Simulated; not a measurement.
# CuAu3: candidate structures, part 2 of 3

2 trial structures of CuAu3 are relaxed, then compared.

DFT PBE, scalar-relativistic, plane waves, PAW. Earlier steps stand in the parts before.

### Step 5. Candidate B: structure listed in a database for this formula (I4/mmm, No. 139)

It takes space group I4/mmm (No. 139, tetragonal). The conventional cell has a = 3.981 Å, b = 3.981 Å, c = 8.164 Å, α = 90.00°, β = 90.00°, γ = 90.00°. Cu (site symmetry 4/mmm) has 12 Au at 2.82 to 2.85 Å as nearest neighbours. Au (site symmetry -4m2) is surrounded by 8 Au at 2.82 to 2.85 Å and 4 Cu at 2.85 Å. Au (site symmetry 4/mmm) is surrounded by 4 Cu at 2.82 Å and 8 Au at 2.85 Å.

```xyz
4
Lattice="-1.9906 1.9906 4.0821 1.9906 -1.9906 4.0821 1.9906 1.9906 -4.0821" Properties=species:S:1:pos:R:3 pbc="T T T"
Cu    0.0000    0.0000    0.0000
Au    0.0000    1.9906    2.0410
Au    1.9906    0.0000    2.0410
Au    0.0000    0.0000    4.0821
```

### Step 6. Quick check of gap, pressure and forces (candidate B)

input.yaml reads:

```yaml
crystal:
  lattice:
    - [-1.99062777, 1.99062777, 4.08209929]
    - [1.99062777, -1.99062777, 4.08209929]
    - [1.99062777, 1.99062777, -4.08209929]
  atoms:
    - { symbol: Cu, position: [0.0, 0.0, 0.0] }
    - { symbol: Au, position: [0.75, 0.25, 0.5] }
    - { symbol: Au, position: [0.25, 0.75, 0.5] }
    - { symbol: Au, position: [0.5, 0.5, 0.0] }
basis:
  ecutwfc: 420
kpoints:
  mp_grid: { grid: [6, 6, 6] }
hamiltonian:
  xc: pbe
scf:
  occupations: { method: gaussian, width: 0.1 }
  lower_state_search: "off"
output:
  forces: true
  stress: true
  eigenvalues: true
```

Launch:

```console
dft run input.yaml --threads 1 --pin off --max-ram 2560MiB --backend cpu --events-out ev --progress --plain --runs-dir out
```

What it wrote (excerpt; [...] marks lines left out):

```text
Warning: RAYON_NUM_THREADS=1 ignored (pool sized by the plan → 1); use --threads N
[...]
Pseudopotentials: kind: paw
Pseudopotential: Cu, paw, valence charge 19, recommended cutoff 420 eV (normal), Cu.paw
Pseudopotential: Au, paw, valence charge 19, recommended cutoff 420 eV (normal), Au.paw
Functional definition: PBE
[...]
Crystal: 4 atoms, lattice volume = 64.703 Å³
[...]
--- Forces (eV/Å), atoms counted from 1 ---
  atom   1  Cu    -0.00000000     0.00000000     0.00000000
  atom   2  Au     0.00000000    -0.00000000     0.00000000
  atom   3  Au     0.00000000     0.00000000     0.00000000
  atom   4  Au     0.00000000     0.00000000     0.00000000
[...]
--- Stress (GPa, compression-positive) ---
        4.170747       0.000000       0.000000
        0.000000       4.170747       0.000000
        0.000000       0.000000       3.547622
  P = ⅓ Tr σ = 3.9630 GPa (39.630 kbar)
--- Band table (eV; the first three rows and the last of 30) ---
[...]
```

Run time: 4.8 s. Hardware: 1 thread of Arm Neoverse V1, shared host; peak memory 0.38 GiB.

Read-out: pressure 4.0 GPa, largest force 0.00 eV/Å, gap on this mesh none (metal). By this gap the next run takes a mesh of 16×16×16.

### Step 7. The relaxation (candidate B)

Changes to input.yaml since step 6:

```diff
@@ -13,3 +13,3 @@
 kpoints:
-  mp_grid: { grid: [6, 6, 6] }
+  mp_grid: { grid: [16, 16, 16] }
 hamiltonian:
@@ -18,3 +18,2 @@
   occupations: { method: gaussian, width: 0.1 }
-  lower_state_search: "off"
 output:
@@ -23 +22,6 @@
   eigenvalues: true
+relax:
+  adjacent_minimum: "off"
+  f_tol: 0.01
+  max_steps: 80
+  cell: { stress_tol: 0.05 }
```

Launch:

```console
dft run input.yaml --threads 1 --pin off --max-ram 2560MiB --backend cpu --events-out ev --progress --plain --runs-dir out
```

What it wrote:

```text
Warning: RAYON_NUM_THREADS=1 ignored (pool sized by the plan → 1); use --threads N
[... 9 set-up lines as earlier in the session ...]
Crystal: 4 atoms, lattice volume = 64.703 Å³
Basis set: ecut = 420 eV, 1281 PW (Γ), exchange–correlation on 72×72×72 points (8 copies of the dense FFT grid, shifted against one another)
Bands: 46, of which v1, the nominal top of the filled ones, is band 38 counted from 1 (37 counted from 0)
Symmetry: 16 space group operations
Space group: I4/mmm (ITA 139), of the structure as read, at distance tolerance 4.0e-5 Å
k-points: 349 of 4096
[... 8 set-up lines as earlier in the session ...]
SCF iter   1: F=—  HF=-46073.208055 eV  |F-HF|=—  |Δ(HF+E_count)|=         —  Δρ=2.56e-3  dr2=4.20e-3  ethr=1.77e-3  ⟨swp⟩=5.9  Hψ=52788  notcnv=0  defer=274
preconditioner: auto → Kerker (q_TF=auto, 2.802 Å⁻¹)  [metal: Δε(μ)=0.026 eV  Ē_g=10.432 eV  σ=0.100 eV  W_gap=0.14  n_scr=30 (ndim 8)  ℏωp=30.6 eV  f_vac=0.000  D(μ)=1.14/eV (n_scr^D=10)]
SCF iter   2: F=—  HF=-46073.209614 eV  |F-HF|=—  |Δ(HF+E_count)|=   1.56e-3  Δρ=1.21e-3  dr2=1.12e-3  ethr=5.52e-6  ⟨swp⟩=2.1  Hψ=29293  notcnv=0  defer=331
SCF iter   3: F=—  HF=-46073.209671 eV  |F-HF|=—  |Δ(HF+E_count)|=   5.76e-5  Δρ=4.96e-4  dr2=1.92e-4  ethr=1.47e-6  ⟨swp⟩=2.3  Hψ=20974  notcnv=0  defer=331
SCF iter   4: F=—  HF=-46073.209647 eV  |F-HF|=—  |Δ(HF+E_count)|=   2.48e-5  Δρ=1.68e-4  dr2=1.59e-5  ethr=2.53e-7  ⟨swp⟩=2.0  Hψ=18704  notcnv=0  defer=331
SCF iter   5: F=—  HF=-46073.209655 eV  |F-HF|=—  |Δ(HF+E_count)|=   8.70e-6  Δρ=3.82e-5  dr2=1.16e-6  ethr=2.10e-8  ⟨swp⟩=2.1  Hψ=26699  notcnv=0  defer=331
SCF iter   6: F=—  HF=-46073.209655 eV  |F-HF|=—  |Δ(HF+E_count)|=   4.07e-7  Δρ=9.85e-6  dr2=8.03e-8  ethr=1.32e-10  ⟨swp⟩=7.6  Hψ=83718  notcnv=0
SCF iter   7: F=-46073.209655 eV  HF=-46073.209655 eV  |F-HF|=1.79e-8  |Δ(HF+E_count)|=   3.75e-9  Δρ=5.83e-6  dr2=2.54e-8  ethr=1.06e-10  ⟨swp⟩=4.0  Hψ=47234  notcnv=0
SCF 1 converged in 7 iterations: F = -46073.209655 eV  dr2 = 2.54e-8
relax step   1: F+E_penalty+E_count = -46073.20965492 eV  Δ(F+E_penalty+E_count) = +0.000e0 eV  max|allowed force component| = 6.939e-18 eV/Å  Δτ_max = 0.0000 Å  P = +3.915 GPa  Ω = 64.703 Å³  (7 SCF iters, dr2 threshold 1.00e-7 eV, accepted)
Crystal: 4 atoms, lattice volume = 68.516 Å³
Basis set: ecut = 420 eV, 1361 PW (Γ), exchange–correlation on 72×72×72 points (8 copies of the dense FFT grid, shifted against one another)
[... 2 set-up lines as earlier in the session ...]
iter 1 solved again at ethr=7.64e-5 eV; its pass at ethr=3.10e-3 eV (dr2=5.81e-2 eV) is discarded
SCF iter   1: F=—  HF=-46073.215562 eV  |F-HF|=—  |Δ(HF+E_count)|=         —  Δρ=6.98e-3  dr2=5.99e-2  ethr=7.64e-5  ⟨swp⟩=2.0  Hψ=74795  notcnv=0
preconditioner: auto → Kerker (q_TF=auto, 2.776 Å⁻¹)  [metal: Δε(μ)=0.012 eV  Ē_g=9.979 eV  σ=0.100 eV  W_gap=0.06  n_scr=30 (ndim 8)  ℏωp=29.8 eV  f_vac=0.000  D(μ)=1.12/eV (n_scr^D=2)]
SCF iter   2: F=—  HF=-46073.206843 eV  |F-HF|=—  |Δ(HF+E_count)|=   8.72e-3  Δρ=3.79e-3  dr2=2.04e-2  ethr=7.64e-5  ⟨swp⟩=1.0  Hψ=16054  notcnv=0
SCF iter   3: F=—  HF=-46073.202220 eV  |F-HF|=—  |Δ(HF+E_count)|=   4.62e-3  Δρ=1.57e-3  dr2=2.43e-3  ethr=2.68e-5  ⟨swp⟩=2.6  Hψ=23666  notcnv=0
SCF iter   4: F=—  HF=-46073.201876 eV  |F-HF|=—  |Δ(HF+E_count)|=   3.44e-4  Δρ=6.87e-4  dr2=2.58e-4  ethr=3.20e-6  ⟨swp⟩=2.0  Hψ=18293  notcnv=0
SCF iter   5: F=—  HF=-46073.201804 eV  |F-HF|=—  |Δ(HF+E_count)|=   7.16e-5  Δρ=1.34e-4  dr2=2.26e-5  ethr=3.39e-7  ⟨swp⟩=2.3  Hψ=24096  notcnv=0
SCF iter   6: F=—  HF=-46073.201800 eV  |F-HF|=—  |Δ(HF+E_count)|=   4.51e-6  Δρ=3.63e-5  dr2=1.53e-6  ethr=2.97e-8  ⟨swp⟩=2.5  Hψ=24720  notcnv=0
SCF iter   7: F=-46073.201799 eV  HF=-46073.201800 eV  |F-HF|=2.78e-7  |Δ(HF+E_count)|=   2.21e-7  Δρ=1.92e-5  dr2=3.68e-7  ethr=5.26e-10  ⟨swp⟩=5.9  Hψ=68742  notcnv=0
SCF 2 converged in 7 iterations: F = -46073.201799 eV  dr2 = 3.68e-7
relax step   2: F+E_penalty+E_count = -46073.20179940 eV  Δ(F+E_penalty+E_count) = +7.856e-3 eV  max|allowed force component| = 5.204e-18 eV/Å  Δτ_max = 0.0000 Å  P = -3.981 GPa  Ω = 68.516 Å³  energy of the carried Pulay correction = -1.682e-3 eV  (7 SCF iters, dr2 threshold 4.00e-7 eV, rejected (line search))
Crystal: 4 atoms, lattice volume = 66.403 Å³
Basis set: ecut = 420 eV, 1313 PW (Γ), exchange–correlation on 72×72×72 points (8 copies of the dense FFT grid, shifted against one another)
iter 1 solved again at ethr=2.09e-5 eV; its pass at ethr=3.10e-3 eV (dr2=1.59e-2 eV) is discarded
SCF iter   1: F=—  HF=-46073.233658 eV  |F-HF|=—  |Δ(HF+E_count)|=         —  Δρ=3.72e-3  dr2=1.62e-2  ethr=2.09e-5  ⟨swp⟩=1.8  Hψ=67408  notcnv=0
preconditioner: auto → Kerker (q_TF=auto, 2.790 Å⁻¹)  [metal: Δε(μ)=0.005 eV  Ē_g=10.201 eV  σ=0.100 eV  W_gap=0.03  n_scr=30 (ndim 8)  ℏωp=30.2 eV  f_vac=0.000  D(μ)=1.14/eV (n_scr^D=10)]
SCF iter   2: F=—  HF=-46073.231188 eV  |F-HF|=—  |Δ(HF+E_count)|=   2.47e-3  Δρ=2.03e-3  dr2=5.46e-3  ethr=2.09e-5  ⟨swp⟩=1.0  Hψ=16054  notcnv=0
SCF iter   3: F=—  HF=-46073.229912 eV  |F-HF|=—  |Δ(HF+E_count)|=   1.28e-3  Δρ=8.66e-4  dr2=6.91e-4  ethr=7.18e-6  ⟨swp⟩=2.4  Hψ=22790  notcnv=0
SCF iter   4: F=—  HF=-46073.229808 eV  |F-HF|=—  |Δ(HF+E_count)|=   1.04e-4  Δρ=3.97e-4  dr2=7.76e-5  ethr=9.09e-7  ⟨swp⟩=2.0  Hψ=18447  notcnv=0
SCF iter   5: F=—  HF=-46073.229793 eV  |F-HF|=—  |Δ(HF+E_count)|=   1.56e-5  Δρ=7.19e-5  dr2=6.48e-6  ethr=1.02e-7  ⟨swp⟩=2.3  Hψ=23648  notcnv=0
SCF iter   6: F=—  HF=-46073.229793 eV  |F-HF|=—  |Δ(HF+E_count)|=   2.33e-7  Δρ=2.07e-5  dr2=5.22e-7  ethr=8.52e-9  ⟨swp⟩=2.3  Hψ=23658  notcnv=0
SCF iter   7: F=—  HF=-46073.229793 eV  |F-HF|=—  |Δ(HF+E_count)|=   1.09e-7  Δρ=1.16e-5  dr2=1.16e-7  ethr=6.86e-10  ⟨swp⟩=2.0  Hψ=27914  notcnv=0
SCF iter   8: F=—  HF=-46073.229793 eV  |F-HF|=—  |Δ(HF+E_count)|=   7.21e-9  Δρ=2.25e-6  dr2=6.06e-9  ethr=1.53e-10  ⟨swp⟩=2.5  Hψ=22442  notcnv=0
SCF iter   9: F=—  HF=-46073.229793 eV  |F-HF|=—  |Δ(HF+E_count)|=   1.83e-9  Δρ=1.07e-6  dr2=1.16e-9  ethr=7.97e-12  ⟨swp⟩=2.0  Hψ=29321  notcnv=0
SCF iter  10: F=—  HF=-46073.229793 eV  |F-HF|=—  |Δ(HF+E_count)|=  1.60e-10  Δρ=3.62e-7  dr2=1.34e-10  ethr=1.53e-12  ⟨swp⟩=2.0  Hψ=23061  notcnv=0
SCF iter  11: F=-46073.229793 eV  HF=-46073.229793 eV  |F-HF|=2.18e-11  |Δ(HF+E_count)|=  4.37e-11  Δρ=9.27e-8  dr2=6.94e-12  ethr=1.00e-12  ⟨swp⟩=4.0  Hψ=54812  notcnv=0
SCF 3 converged in 11 iterations: F = -46073.229793 eV  dr2 = 6.94e-12
relax step   3: F+E_penalty+E_count = -46073.22979291 eV  Δ(F+E_penalty+E_count) = -2.014e-2 eV  max|allowed force component| = 6.072e-18 eV/Å  Δτ_max = 0.0000 Å  P = +0.012 GPa  Ω = 66.403 Å³  energy of the carried Pulay correction = -7.623e-4 eV  (11 SCF iters, accepted)
Crystal: 4 atoms, lattice volume = 66.420 Å³
Basis set: ecut = 420 eV, 1329 PW (Γ), exchange–correlation on 72×72×72 points (8 copies of the dense FFT grid, shifted against one another)
iter 1 solved again at ethr=8.62e-8 eV; its pass at ethr=3.10e-3 eV (dr2=6.55e-5 eV) is discarded
SCF iter   1: F=—  HF=-46073.230020 eV  |F-HF|=—  |Δ(HF+E_count)|=         —  Δρ=1.77e-4  dr2=1.39e-5  ethr=8.62e-8  ⟨swp⟩=3.0  Hψ=69986  notcnv=0
preconditioner: auto → Kerker (q_TF=auto, 2.790 Å⁻¹)  [metal: Δε(μ)=0.013 eV  Ē_g=10.214 eV  σ=0.100 eV  W_gap=0.07  n_scr=30 (ndim 8)  ℏωp=30.2 eV  f_vac=0.000  D(μ)=1.14/eV (n_scr^D=10)]
SCF iter   2: F=—  HF=-46073.230018 eV  |F-HF|=—  |Δ(HF+E_count)|=   2.30e-6  Δρ=9.57e-5  dr2=4.66e-6  ethr=1.83e-8  ⟨swp⟩=1.4  Hψ=16659  notcnv=0
SCF iter   3: F=—  HF=-46073.230017 eV  |F-HF|=—  |Δ(HF+E_count)|=   1.06e-6  Δρ=3.33e-5  dr2=7.45e-7  ethr=6.14e-9  ⟨swp⟩=2.4  Hψ=25479  notcnv=0
iter 4 did not close the SCF: its close was put off for the readings that it lacked (scf_convergence_deferred on its scf_iter line)
SCF iter   4: F=-46073.230017 eV  HF=-46073.230017 eV  |F-HF|=5.20e-8  |Δ(HF+E_count)|=   1.42e-7  Δρ=1.02e-5  dr2=9.06e-8  ethr=9.80e-10  ⟨swp⟩=2.0  Hψ=20370  notcnv=0
iter 5 did not close the SCF: its close was put off for the readings that it lacked (scf_convergence_deferred on its scf_iter line)
SCF iter   5: F=-46073.230017 eV  HF=-46073.230017 eV  |F-HF|=5.11e-9  |Δ(HF+E_count)|=   1.93e-8  Δρ=2.59e-6  dr2=8.86e-9  ethr=1.19e-10  ⟨swp⟩=2.4  Hψ=23363  notcnv=0
SCF iter   6: F=-46073.230017 eV  HF=-46073.230017 eV  |F-HF|=4.73e-10  |Δ(HF+E_count)|=   2.27e-9  Δρ=9.11e-7  dr2=8.28e-10  ethr=1.17e-11  ⟨swp⟩=2.0  Hψ=46691  notcnv=0
SCF 4 converged in 6 iterations: F = -46073.230017 eV  dr2 = 8.28e-10
relax step   4: F+E_penalty+E_count = -46073.23001687 eV  Δ(F+E_penalty+E_count) = -2.240e-4 eV  max|allowed force component| = 1.561e-17 eV/Å  Δτ_max = 0.0000 Å  P = -0.026 GPa  Ω = 66.420 Å³  energy of the carried Pulay correction = -7.704e-4 eV  (6 SCF iters, dr2 threshold 1.51e-7 eV, accepted)
Crystal: 4 atoms, lattice volume = 66.407 Å³
iter 1 solved again at ethr=4.07e-7 eV; its pass at ethr=3.10e-3 eV (dr2=3.09e-4 eV) is discarded
SCF iter   1: F=—  HF=-46073.230272 eV  |F-HF|=—  |Δ(HF+E_count)|=         —  Δρ=3.67e-4  dr2=4.91e-5  ethr=4.07e-7  ⟨swp⟩=3.0  Hψ=73297  notcnv=0
preconditioner: auto → Kerker (q_TF=auto, 2.790 Å⁻¹)  [metal: Δε(μ)=0.039 eV  Ē_g=10.213 eV  σ=0.100 eV  W_gap=0.21  n_scr=30 (ndim 8)  ℏωp=30.2 eV  f_vac=0.000  D(μ)=1.14/eV (n_scr^D=10)]
SCF iter   2: F=—  HF=-46073.230264 eV  |F-HF|=—  |Δ(HF+E_count)|=   7.77e-6  Δρ=2.04e-4  dr2=1.78e-5  ethr=6.46e-8  ⟨swp⟩=1.3  Hψ=17088  notcnv=0
SCF iter   3: F=—  HF=-46073.230260 eV  |F-HF|=—  |Δ(HF+E_count)|=   4.22e-6  Δρ=5.46e-5  dr2=1.78e-6  ethr=2.34e-8  ⟨swp⟩=2.4  Hψ=25243  notcnv=0
SCF iter   4: F=—  HF=-46073.230259 eV  |F-HF|=—  |Δ(HF+E_count)|=   3.76e-7  Δρ=1.99e-5  dr2=3.11e-7  ethr=2.34e-9  ⟨swp⟩=2.0  Hψ=26622  notcnv=0
iter 5 did not close the SCF: its close was put off for the readings that it lacked (scf_convergence_deferred on its scf_iter line)
SCF iter   5: F=-46073.230259 eV  HF=-46073.230259 eV  |F-HF|=2.01e-8  |Δ(HF+E_count)|=   6.47e-8  Δρ=4.90e-6  dr2=3.27e-8  ethr=4.09e-10  ⟨swp⟩=1.5  Hψ=17882  notcnv=0
SCF iter   6: F=-46073.230259 eV  HF=-46073.230259 eV  |F-HF|=1.33e-9  |Δ(HF+E_count)|=   8.80e-9  Δρ=1.62e-6  dr2=2.61e-9  ethr=4.30e-11  ⟨swp⟩=2.1  Hψ=48347  notcnv=0
SCF 5 converged in 6 iterations: F = -46073.230259 eV  dr2 = 2.61e-9
relax step   5: F+E_penalty+E_count = -46073.23025923 eV  Δ(F+E_penalty+E_count) = -2.424e-4 eV  max|allowed force component| = 8.674e-18 eV/Å  Δτ_max = 0.0000 Å  P = -0.003 GPa  Ω = 66.407 Å³  energy of the carried Pulay correction = -7.659e-4 eV  (6 SCF iters, dr2 threshold 1.09e-7 eV, accepted)
[... 1 set-up line as earlier in the session ...]
iter 1 solved again at ethr=9.96e-9 eV; its pass at ethr=3.10e-3 eV (dr2=7.57e-6 eV) is discarded
SCF iter   1: F=—  HF=-46073.230492 eV  |F-HF|=—  |Δ(HF+E_count)|=         —  Δρ=4.56e-4  dr2=3.28e-6  ethr=9.96e-9  ⟨swp⟩=3.2  Hψ=97822  notcnv=0
SCF iter   2: F=—  HF=-46073.230848 eV  |F-HF|=—  |Δ(HF+E_count)|=   3.56e-4  Δρ=2.33e-4  dr2=1.02e-6  ethr=4.32e-9  ⟨swp⟩=1.0  Hψ=16054  notcnv=0
SCF iter   3: F=—  HF=-46073.230971 eV  |F-HF|=—  |Δ(HF+E_count)|=   1.23e-4  Δρ=1.86e-5  dr2=4.81e-8  ethr=1.35e-9  ⟨swp⟩=2.6  Hψ=23560  notcnv=0
SCF iter   4: F=—  HF=-46073.230972 eV  |F-HF|=—  |Δ(HF+E_count)|=   4.10e-7  Δρ=2.95e-6  dr2=3.61e-9  ethr=6.33e-11  ⟨swp⟩=2.0  Hψ=29313  notcnv=0
SCF iter   5: F=—  HF=-46073.230972 eV  |F-HF|=—  |Δ(HF+E_count)|=   3.68e-9  Δρ=8.07e-7  dr2=1.77e-10  ethr=4.75e-12  ⟨swp⟩=2.0  Hψ=20798  notcnv=0
SCF iter   6: F=—  HF=-46073.230972 eV  |F-HF|=—  |Δ(HF+E_count)|=  3.78e-10  Δρ=2.50e-7  dr2=4.22e-11  ethr=1.00e-12  ⟨swp⟩=4.3  Hψ=55573  notcnv=0
SCF iter   7: F=-46073.230972 eV  HF=-46073.230972 eV  |F-HF|=7.28e-12  |Δ(HF+E_count)|=  7.28e-12  Δρ=8.00e-8  dr2=9.93e-12  ethr=1.00e-12  ⟨swp⟩=3.9  Hψ=46688  notcnv=0
SCF 6 converged in 7 iterations: F = -46073.230972 eV  dr2 = 9.93e-12
relax step   6: F+E_penalty+E_count = -46073.23097163 eV  Δ(F+E_penalty+E_count) = -7.124e-4 eV  max|allowed force component| = 1.735e-18 eV/Å  Δτ_max = 0.0000 Å  P = -0.012 GPa  Ω = 66.407 Å³  stress off target by 2.75e-2 GPa  SCF on the basis re-selected at this cell (its energy is not comparable with the rows above)  (7 SCF iters)
basis re-selected at this cell: Δ(F+E_penalty+E_count) = -7.124e-4 eV, ΔP = -0.010 GPa vs the last step (what re-selecting the basis moved, of the pressure what is left beyond the Pulay correction that the steps carried, after the strain that the cell walked since its last selection, with what the two solves' SCF thresholds leave and, on support functions, any second-order correction that the steps lacked; it is no measure of the basis error at this ecutwfc). This SCF's stress stands 2.75e-2 GPa from its target on what of the cell is left free (relax.cell.stress_tol is 5.00e-2 GPa) and its largest allowed force component is 1.73e-18 eV/Å (relax.f_tol is 1.00e-2 eV/Å): within both
SCF converged after 7 iterations
Free energy (F): -46073.230972 eV
Harris-Foulkes:  -46073.230972 eV  (|F-HF|=7.28e-12)
Internal energy: -46073.225287 eV  (E = F + TS)
E sigma→0 (E₀):  -46073.228129 eV
Entropy (-TS):   -0.005685 eV (-1.421 meV/atom)
Fermi energy:    18.648077 eV
--- Per-component energies (eV) ---
  E_band       = -1047.125900
  E_kinetic    = 2111.735414
  E_local      = -9653.724059  (includes V_loc(G=0)·N_el)
  E_nonlocal   = 619.353796
  E_hartree    = 4181.674116
  E_xc         = -771.948063
  E_vxc        = -939.075687  (∫ρ·V_xc dr)
  E_paw        = -30789.438720  (= ΣΔE_a)
  E_vpaw       = -1548.768454  (= ΣTr[D̂ρ^β])
  E_aug_tail   = 0.004757  (compensation charges beyond the density's cutoff)
  E_ewald      = -11770.882527
  E_smearing   = -0.005685  (= −TS)
  E_closure    = 0.000000  (closes the sum)
  Σ components = -46073.230972   (vs F -46073.230972, Δ=0.00e0)
--- Forces (eV/Å), atoms counted from 1 ---
  atom   1  Cu    -0.00000000     0.00000000     0.00000000
  atom   2  Au    -0.00000000    -0.00000000     0.00000000
  atom   3  Au    -0.00000000    -0.00000000     0.00000000
  atom   4  Au    -0.00000000    -0.00000000     0.00000000
  max |Σ_I F_I| component: 6.94e-18 eV/Å
--- Stress (GPa, compression-positive) ---
       -0.004818       0.000000      -0.000000
        0.000000      -0.004818       0.000000
        0.000000       0.000000      -0.027504
  P = ⅓ Tr σ = -0.0124 GPa (-0.124 kbar)
--- Band table (eV; the first three rows and the last of 349) ---
  k-point 0: bands = ["-93.3799", "-86.8524", "-86.8424", "-86.7589", "-50.7726", "-50.7725", "-50.7725", "-38.3556", "-38.3556", "-38.3439", "-38.2703", "-38.2543", "-38.2543", "-38.1827", "-38.1827", "-38.1670", "9.2381", "12.1410", "12.3774", "12.6115", "13.5133", "13.5133", "13.7584", "13.8113", "13.8113", "14.7020", "15.3604", "15.3604", "15.4187", "15.4707", "16.0015", "16.5753", "16.9540", "17.1389", "17.1529", "17.1529", "17.2061", "19.6403", "23.4538", "24.0476", "24.4954", "24.4954", "24.5460", "24.8430", "24.8430", "27.0085"]
  k-point 1: bands = ["-93.3798", "-86.8522", "-86.8426", "-86.7589", "-50.7726", "-50.7725", "-50.7725", "-38.3595", "-38.3507", "-38.3394", "-38.2742", "-38.2575", "-38.2513", "-38.1846", "-38.1818", "-38.1676", "9.3277", "12.1930", "12.4235", "12.6653", "13.4373", "13.5506", "13.7722", "13.8041", "13.8160", "14.7322", "15.2422", "15.3163", "15.4804", "15.5003", "15.9624", "16.5796", "16.9162", "16.9553", "17.0384", "17.1358", "17.1625", "19.9692", "23.0914", "23.1107", "24.0945", "24.2855", "24.2891", "25.6577", "25.7858", "27.5223"]
  k-point 2: bands = ["-93.3798", "-86.8516", "-86.8431", "-86.7589", "-50.7725", "-50.7725", "-50.7725", "-38.3661", "-38.3366", "-38.3309", "-38.2822", "-38.2677", "-38.2460", "-38.1891", "-38.1793", "-38.1695", "9.5911", "12.3201", "12.5764", "12.8213", "13.2379", "13.6418", "13.6499", "13.8271", "13.9487", "14.8105", "15.1351", "15.1771", "15.4611", "15.4962", "15.8494", "16.5824", "16.5906", "16.8170", "16.8289", "17.0619", "17.0859", "20.7392", "22.3107", "22.5965", "23.2167", "23.2587", "24.0841", "26.9529", "27.4450", "27.5173"]
  k-point 348: bands = ["-93.3798", "-86.8520", "-86.8424", "-86.7593", "-50.7725", "-50.7725", "-50.7725", "-38.3685", "-38.3685", "-38.2937", "-38.2693", "-38.2352", "-38.2352", "-38.2191", "-38.1887", "-38.1887", "11.1848", "11.8105", "12.1152", "12.4686", "12.4686", "12.5336", "12.7449", "14.1961", "14.6836", "15.2874", "15.2874", "15.4832", "16.1052", "16.1052", "16.1311", "16.5744", "16.9182", "16.9881", "17.1317", "17.1317", "17.1373", "17.2053", "19.8457", "19.8457", "24.3298", "24.8271", "28.1427", "28.7433", "28.7433", "29.4909"]
--- Relaxed structure (5 steps of the walk, 4 accepted, 1 SCFs on fresh bases) ---
  F+E_penalty+E_count = -46073.23097163 eV   max|allowed force component| = 1.735e-18 eV/Å   (the final SCF, on the basis selected at the relaxed cell)
  cell:  # Å, volume = 66.4073 Å³
    - [-2.016603152343955, 2.016603152343955, 4.0823919781860285]
    - [2.016603152343955, -2.016603152343955, 4.0823919781860285]
    - [2.016603152343955, 2.016603152343955, -4.0823919781860285]
  atoms:
    - { symbol: Cu, position: [8.316680803008243e-36, -2.4374196036071434e-35, -3.080123077901727e-35] }
    - { symbol: Au, position: [0.7499999999999999, 0.24999999999999992, 0.4999999999999999] }
    - { symbol: Au, position: [0.24999999999999992, 0.7499999999999999, 0.4999999999999999] }
    - { symbol: Au, position: [0.4999999999999999, 0.4999999999999999, -2.07598019258831e-35] }
```

It took 6 min on 1 thread of Arm Neoverse V1, shared host; peak memory 0.93 GiB.

Relaxation path:

```csv
step,E - E(step 1) (eV/cell),largest force component (eV/Å),pressure (GPa),volume (Å³)
1,0.0000,0.0000,3.91,64.70
2,0.0079,0.0000,-3.98,68.52
3,-0.0201,0.0000,0.01,66.40
4,-0.0204,0.0000,-0.03,66.42
5,-0.0206,0.0000,0.00,66.41
6,-0.0213,0.0000,-0.01,66.41
```

Step 1 is the start. Step 6 repeats the geometry before it on a plane-wave basis chosen anew for that cell, so its energy need not be comparable with the rows above. Step 2 was tried and not accepted.

Lengths and angles in the start's conventional setting:

|  | before | after | change |
| --- | --- | --- | --- |
| a (Å) | 3.981 | 4.033 | +1.3 % |
| b (Å) | 3.981 | 4.033 | +1.3 % |
| c (Å) | 8.164 | 8.165 | 0.0 % |
| volume (Å³/atom) | 16.18 | 16.60 | +2.6 % |
| shortest distance (Å) | 2.815 | 2.852 | +1.3 % |
| space group (0.01 Å) | I4/mmm | I4/mmm | same |

The run keeps the 16 symmetry operations of the start, so it could not have lowered the symmetry.

[end of part 2 of 3]
